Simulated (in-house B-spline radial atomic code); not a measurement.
# Pu⁵²⁺: excited configurations

Wanted: excitation energies of Pu⁵²⁺ as differences of total energies (ΔSCF).

The numbers are computed with in-house B-spline radial atomic code version 1 (Dirac-Hartree-Fock, average of configuration, Fermi nucleus, basis-set limit), except any that are marked as measured or tabulated.

## (1) The atom as given

* element: plutonium (Z = 94)
* charge: +52
* electrons: 42
* configuration: [Kr] 4d6
* Hamiltonian: Dirac-Coulomb
* nucleus: Fermi, rms radius 5.895 fm

The outer shells:

[Kr] 4d6
```
[Kr] core
4d [↑↓][↑ ][↑ ][↑ ][↑ ]
```

The boxes draw the filling by Hund's rule, which heavy ions in jj coupling don't follow; these runs average over all states of the configuration.

Settings, as recorded:

```ini
Z = 94
electrons = 42.0
configuration = [Kr] 4d6
hamiltonian = dirac
method = hf
spin_polarised = False
nucleus = fermi
rms_radius = 5.8948
mass_number = 244
atomic_mass = 244.064204401
speed_of_light = 137.035999084
```

The reference is known from an earlier run: -27696.730955 hartree in all. Up to eight levels, counted from the top:

```
orbital  occupation  energy (eV)  <r> (bohr)
  3p3/2           4     -7214.79      0.1500
  3d3/2           4     -6636.82      0.1294
  3d5/2           6     -6432.53      0.1346
  4s1/2           2     -3901.15      0.2877
  4p1/2           2     -3726.00      0.2832
  4p3/2           4     -3397.66      0.3099
  4d3/2         2.4     -3140.30      0.2976
  4d5/2         3.6     -3075.15      0.3050
```

## (2) [Kr] 4d5 7f1

The settings differ from step 1 so:

```diff
@@ -2,3 +2,3 @@
 electrons = 42.0
-configuration = [Kr] 4d6
+configuration = [Kr] 4d5 7f1
 hamiltonian = dirac
```

From the run's result record (rounded, not every field):

```text
status: converged
iterations: 8
energy [hartree]: {"total": -27613.5609987, "kinetic": 34601.3539469, "nuclear": -67344.4881445, "coulomb": 5498.40971435, "exact_exchange": -368.83651545}
breit [hartree]: {"gaunt": 44.14102, "retardation": -4.563737, "frequency_dependence": -1.121964}
qed [hartree]: {"self_energy": 37.21805, "uehling": -9.58496, "wichmann_kroll": 0.5231356}
total_with_corrections [hartree]: -27546.9127437
orbitals [hartree, bohr; first row names the columns]:
  - ["name", "occ", "eps", "<r>"]
  - ["1s1/2", 2.0, -4610.1403, 0.013227]
  - ["2s1/2", 2.0, -957.23266, 0.054647]
  - ["2p1/2", 2.0, -926.43463, 0.04417]
  - ["2p3/2", 4.0, -769.55349, 0.054612]
  - ["3s1/2", 2.0, -318.85235, 0.14088]
  - ["3p1/2", 2.0, -305.11299, 0.13216]
  - ["3p3/2", 4.0, -267.45164, 0.14989]
  - ["3d3/2", 4.0, -246.27904, 0.12923]
  - ["3d5/2", 6.0, -238.75167, 0.13444]
  - ["4s1/2", 2.0, -145.10162, 0.28684]
  - ["4p1/2", 2.0, -138.6475, 0.28231]
  - ["4p3/2", 4.0, -126.48609, 0.30879]
  - ["4d3/2", 2.0, -117.17183, 0.29618]
  - ["4d5/2", 3.0, -114.75352, 0.30351]
  - ["7f5/2", 0.42857, -30.811607, 1.1769]
  - ["7f7/2", 0.57143, -30.701276, 1.1817]
sum_r [bohr^k]: {"-1": 716.6084, "1": 7.96769, "2": 3.311355}
energy_minus_base [hartree]: 83.169956
energy_minus_base_with_corrections [hartree]: 83.0895684
```

Wall time 1.3 s (1 thread, shared host).

energy_minus_base is the energy less that of the reference run.

## (3) Run with [Ar] 3d9 4s2 4p6 4d6 6s1

The settings differ from step 2 so:

```diff
@@ -2,3 +2,3 @@
 electrons = 42.0
-configuration = [Kr] 4d5 7f1
+configuration = [Ar] 3d9 4s2 4p6 4d6 6s1
 hamiltonian = dirac
```

From the record:

```text
status: converged
iterations: 8
energy [hartree]: {"total": -27510.0472358, "kinetic": 34509.9152783, "nuclear": -67085.428646, "coulomb": 5426.9264301, "exact_exchange": -361.460298228}
breit [hartree]: {"gaunt": 43.92767, "retardation": -4.542615, "frequency_dependence": -1.121527}
qed [hartree]: {"self_energy": 37.272, "uehling": -9.599079, "wichmann_kroll": 0.5238717}
total_with_corrections [hartree]: -27443.5501739
orbitals [hartree, bohr; first row names the columns]:
  - ["name", "occ", "eps", "<r>"]
  - ["1s1/2", 2.0, -4613.1204, 0.013227]
  - ["2s1/2", 2.0, -960.20012, 0.05463]
  - ["2p1/2", 2.0, -929.4182, 0.044157]
  - ["2p3/2", 4.0, -772.4788, 0.054584]
  - ["3s1/2", 2.0, -320.52834, 0.14052]
  - ["3p1/2", 2.0, -306.83948, 0.13179]
  - ["3p3/2", 4.0, -268.93689, 0.14942]
  - ["3d3/2", 3.6, -248.31581, 0.12855]
  - ["3d5/2", 5.4, -240.72164, 0.13372]
  - ["4s1/2", 2.0, -145.51359, 0.28566]
  - ["4p1/2", 2.0, -139.10952, 0.28103]
  - ["4p3/2", 4.0, -126.817, 0.30742]
  - ["4d3/2", 2.4, -117.47173, 0.29468]
  - ["4d5/2", 3.6, -115.0189, 0.30203]
  - ["6s1/2", 1.0, -52.356948, 0.76291]
sum_r [bohr^k]: {"-1": 713.8528, "1": 7.690013, "2": 2.453939}
energy_minus_base [hartree]: 186.683719
energy_minus_base_with_corrections [hartree]: 186.452138
```

Run time: 0.98 s. Hardware: 1 thread, shared host.

Radial density 4πr²n(r) and radial functions P(r) = rR(r):

```
r (bohr)      4πr²n   3d5/2    4d5/2    6s1/2
 0.00130      35.76  0.0001   0.0001   0.1839
 0.00194      56.97  0.0004   0.0003   0.2274
 0.00289      85.27  0.0014   0.0009   0.2687
 0.00432      117.2  0.0042   0.0028   0.2950
 0.00646      142.1  0.0128   0.0084   0.2822
 0.00966      146.5  0.0375   0.0247   0.1970
  0.0144      132.9  0.1046   0.0687   0.0141
  0.0216      135.1  0.2766   0.1804  -0.2477
  0.0322      171.1  0.6533   0.4196  -0.4346
  0.0481      174.1  1.3443   0.8329  -0.2856
  0.0719      139.7  2.2559   1.2699   0.2784
   0.107      162.4  2.8215   1.1641   0.5936
   0.161      105.5  2.3149  -0.1374  -0.2029
   0.240      68.81  1.0443  -1.8000  -0.7403
   0.359      47.73  0.1963  -1.8294   0.6979
   0.536      4.200  0.0106  -0.6022   0.3003
   0.800      2.285  0.0001  -0.0486  -1.5048
    1.20     0.2354  0.0000  -0.0005  -0.4851
    1.79  0.0001935  0.0000   0.0000  -0.0139
    2.67  1.158e-09  0.0000   0.0000   0.0000
```

Clear maxima of the radial density (full grid of the record): 0.0079, 0.039, 0.11, 0.80 bohr.

X-ray form factor of the spherical density:

```
sinθ/λ (1/Å)  f (electrons)
           0         42.000
         0.1         41.820
         0.2         41.296
         0.3         40.467
         0.4         39.390
         0.6         36.737
         0.8         33.747
           1         30.651
         1.4         24.680
         1.8         19.876
         2.5         14.919
           4          9.164
           6          5.336
```

## (4) Run with [Ar] 3d10 4s2 4p5 4d6 8d1

The settings differ from step 3 so:

```diff
@@ -2,3 +2,3 @@
 electrons = 42.0
-configuration = [Ar] 3d9 4s2 4p6 4d6 6s1
+configuration = [Ar] 3d10 4s2 4p5 4d6 8d1
 hamiltonian = dirac
```

From the record:

```text
status: converged
iterations: 8
energy [hartree]: {"total": -27592.3571249, "kinetic": 34564.8105088, "nuclear": -67276.0581753, "coulomb": 5485.56089166, "exact_exchange": -366.670350073}
breit [hartree]: {"gaunt": 44.03171, "retardation": -4.549284, "frequency_dependence": -1.113054}
qed [hartree]: {"self_energy": 37.19253, "uehling": -9.582024, "wichmann_kroll": 0.5229286}
total_with_corrections [hartree]: -27525.8176385
orbitals [hartree, bohr; first row names the columns]:
  - ["name", "occ", "eps", "<r>"]
  - ["1s1/2", 2.0, -4610.7236, 0.013226]
  - ["2s1/2", 2.0, -957.51579, 0.054644]
  - ["2p1/2", 2.0, -926.74559, 0.04417]
  - ["2p3/2", 4.0, -769.82863, 0.054614]
  - ["3s1/2", 2.0, -319.09722, 0.14089]
  - ["3p1/2", 2.0, -305.33704, 0.13229]
  - ["3p3/2", 4.0, -267.68252, 0.15007]
  - ["3d3/2", 4.0, -246.54773, 0.12922]
  - ["3d5/2", 6.0, -239.02213, 0.13444]
  - ["4s1/2", 2.0, -145.172, 0.28681]
  - ["4p1/2", 1.6667, -138.95, 0.28214]
  - ["4p3/2", 3.3333, -126.79722, 0.30852]
  - ["4d3/2", 2.4, -117.31916, 0.29616]
  - ["4d5/2", 3.6, -114.90217, 0.30346]
  - ["8d3/2", 0.4, -24.593381, 1.5627]
  - ["8d5/2", 0.6, -24.373212, 1.5773]
sum_r [bohr^k]: {"-1": 715.8804, "1": 8.359625, "2": 4.505282}
energy_minus_base [hartree]: 104.37383
energy_minus_base_with_corrections [hartree]: 104.184674
```

Wall time 1.2 s (1 thread, shared host).

## (5) Run with [Kr] 4d5 6d1

The settings differ from step 4 so:

```diff
@@ -2,3 +2,3 @@
 electrons = 42.0
-configuration = [Ar] 3d10 4s2 4p5 4d6 8d1
+configuration = [Kr] 4d5 6d1
 hamiltonian = dirac
```

From the record:

```text
status: converged
iterations: 8
energy [hartree]: {"total": -27628.081716, "kinetic": 34616.5082797, "nuclear": -67390.7073378, "coulomb": 5515.07590432, "exact_exchange": -368.958562273}
breit [hartree]: {"gaunt": 44.16135, "retardation": -4.567331, "frequency_dependence": -1.122001}
qed [hartree]: {"self_energy": 37.21795, "uehling": -9.584757, "wichmann_kroll": 0.5231247}
total_with_corrections [hartree]: -27561.4166738
orbitals [hartree, bohr; first row names the columns]:
  - ["name", "occ", "eps", "<r>"]
  - ["1s1/2", 2.0, -4609.645, 0.013227]
  - ["2s1/2", 2.0, -956.76582, 0.054649]
  - ["2p1/2", 2.0, -925.95915, 0.044172]
  - ["2p3/2", 4.0, -769.08785, 0.054614]
  - ["3s1/2", 2.0, -318.4526, 0.14089]
  - ["3p1/2", 2.0, -304.7078, 0.13218]
  - ["3p3/2", 4.0, -267.05527, 0.14991]
  - ["3d3/2", 4.0, -245.8722, 0.12924]
  - ["3d5/2", 6.0, -238.34806, 0.13446]
  - ["4s1/2", 2.0, -144.74695, 0.2869]
  - ["4p1/2", 2.0, -138.29211, 0.28237]
  - ["4p3/2", 4.0, -126.13631, 0.30887]
  - ["4d3/2", 2.0, -116.822, 0.29623]
  - ["4d5/2", 3.0, -114.40551, 0.30357]
  - ["6d3/2", 0.4, -45.604985, 0.81966]
  - ["6d5/2", 0.6, -45.046824, 0.8305]
sum_r [bohr^k]: {"-1": 717.1001, "1": 7.615386, "2": 2.507092}
energy_minus_base [hartree]: 68.6492386
energy_minus_base_with_corrections [hartree]: 68.5856383
```

Wall time 0.97 s (1 thread, shared host).

## (6) Run with [Ar] 3d9 4s2 4p6 4d6 4f1

The settings differ from step 5 so:

```diff
@@ -2,3 +2,3 @@
 electrons = 42.0
-configuration = [Kr] 4d5 6d1
+configuration = [Ar] 3d9 4s2 4p6 4d6 4f1
 hamiltonian = dirac
```

From the record:

```text
status: converged
iterations: 8
energy [hartree]: {"total": -27560.2309951, "kinetic": 34548.40638, "nuclear": -67249.5910187, "coulomb": 5504.13908036, "exact_exchange": -363.185436827}
breit [hartree]: {"gaunt": 43.91257, "retardation": -4.54378, "frequency_dependence": -1.121234}
qed [hartree]: {"self_energy": 37.22616, "uehling": -9.587672, "wichmann_kroll": 0.5232829}
total_with_corrections [hartree]: -27493.7849743
orbitals [hartree, bohr; first row names the columns]:
  - ["name", "occ", "eps", "<r>"]
  - ["1s1/2", 2.0, -4611.2022, 0.013227]
  - ["2s1/2", 2.0, -958.11499, 0.054627]
  - ["2p1/2", 2.0, -927.3772, 0.044153]
  - ["2p3/2", 4.0, -770.40565, 0.05458]
  - ["3s1/2", 2.0, -318.43543, 0.1406]
  - ["3p1/2", 2.0, -304.75596, 0.13186]
  - ["3p3/2", 4.0, -266.8956, 0.14953]
  - ["3d3/2", 3.6, -246.24824, 0.12866]
  - ["3d5/2", 5.4, -238.66069, 0.13384]
  - ["4s1/2", 2.0, -143.99456, 0.28667]
  - ["4p1/2", 2.0, -137.59952, 0.28207]
  - ["4p3/2", 4.0, -125.42125, 0.3087]
  - ["4d3/2", 2.4, -116.04847, 0.29615]
  - ["4d5/2", 3.6, -113.62392, 0.30359]
  - ["4f5/2", 0.42857, -103.02717, 0.27332]
  - ["4f7/2", 0.57143, -102.28624, 0.27655]
sum_r [bohr^k]: {"-1": 715.599, "1": 7.222412, "2": 1.903415}
energy_minus_base [hartree]: 136.499959
energy_minus_base_with_corrections [hartree]: 136.217338
```

Run time: 1.1 s. Hardware: 1 thread, shared host.

## (7) The excitation energies

| net move | configuration | energy above the reference (eV) | with Breit, QED, recoil (eV) | largest <r> (bohr) |
| --- | --- | --- | --- | --- |
| 4d → 6d | [Kr] 4d5 6d1 | 1868.04 | 1866.31 | 0.831 |
| 4d → 7f | [Kr] 4d5 7f1 | 2263.17 | 2260.98 | 1.18 |
| 4p → 8d | [Ar] 3d10 4s2 4p5 4d6 8d1 | 2840.16 | 2835.01 | 1.58 |
| 3d → 4f | [Ar] 3d9 4s2 4p6 4d6 4f1 | 3714.35 | 3706.66 | 0.309 |
| 3d → 6s | [Ar] 3d9 4s2 4p6 4d6 6s1 | 5079.92 | 5073.62 | 0.763 |

Quantum defects of the promoted electron, δ = n − ζ/√(−2ε) with ζ = 53 and ε its orbital energy in hartree:

| promotion | δ |
| --- | --- |
| 4d → 6d | 0.430 |
| 4d → 7f | 0.242 |
| 4p → 8d | 0.423 |
| 3d → 6s | 0.821 |

**Reading.** At the bottom stands 4d → 6d (1868.04 eV), at the top 3d → 6s (5079.92 eV). 2 of them lie more than 2 % above the ionisation threshold that Koopmans' theorem gives (3075.15 eV), where such states can decay by emitting an electron. Of those tabulated, the defect is largest for 6s (0.82) and least for 7f (0.24). Two partly filled shells share a symmetry and can mix in the average, which may lower the energy, for: 4d → 6d; 4p → 8d; 3d → 4f; 3d → 6s. These are averages over configurations, without correlation, not spectroscopic levels.
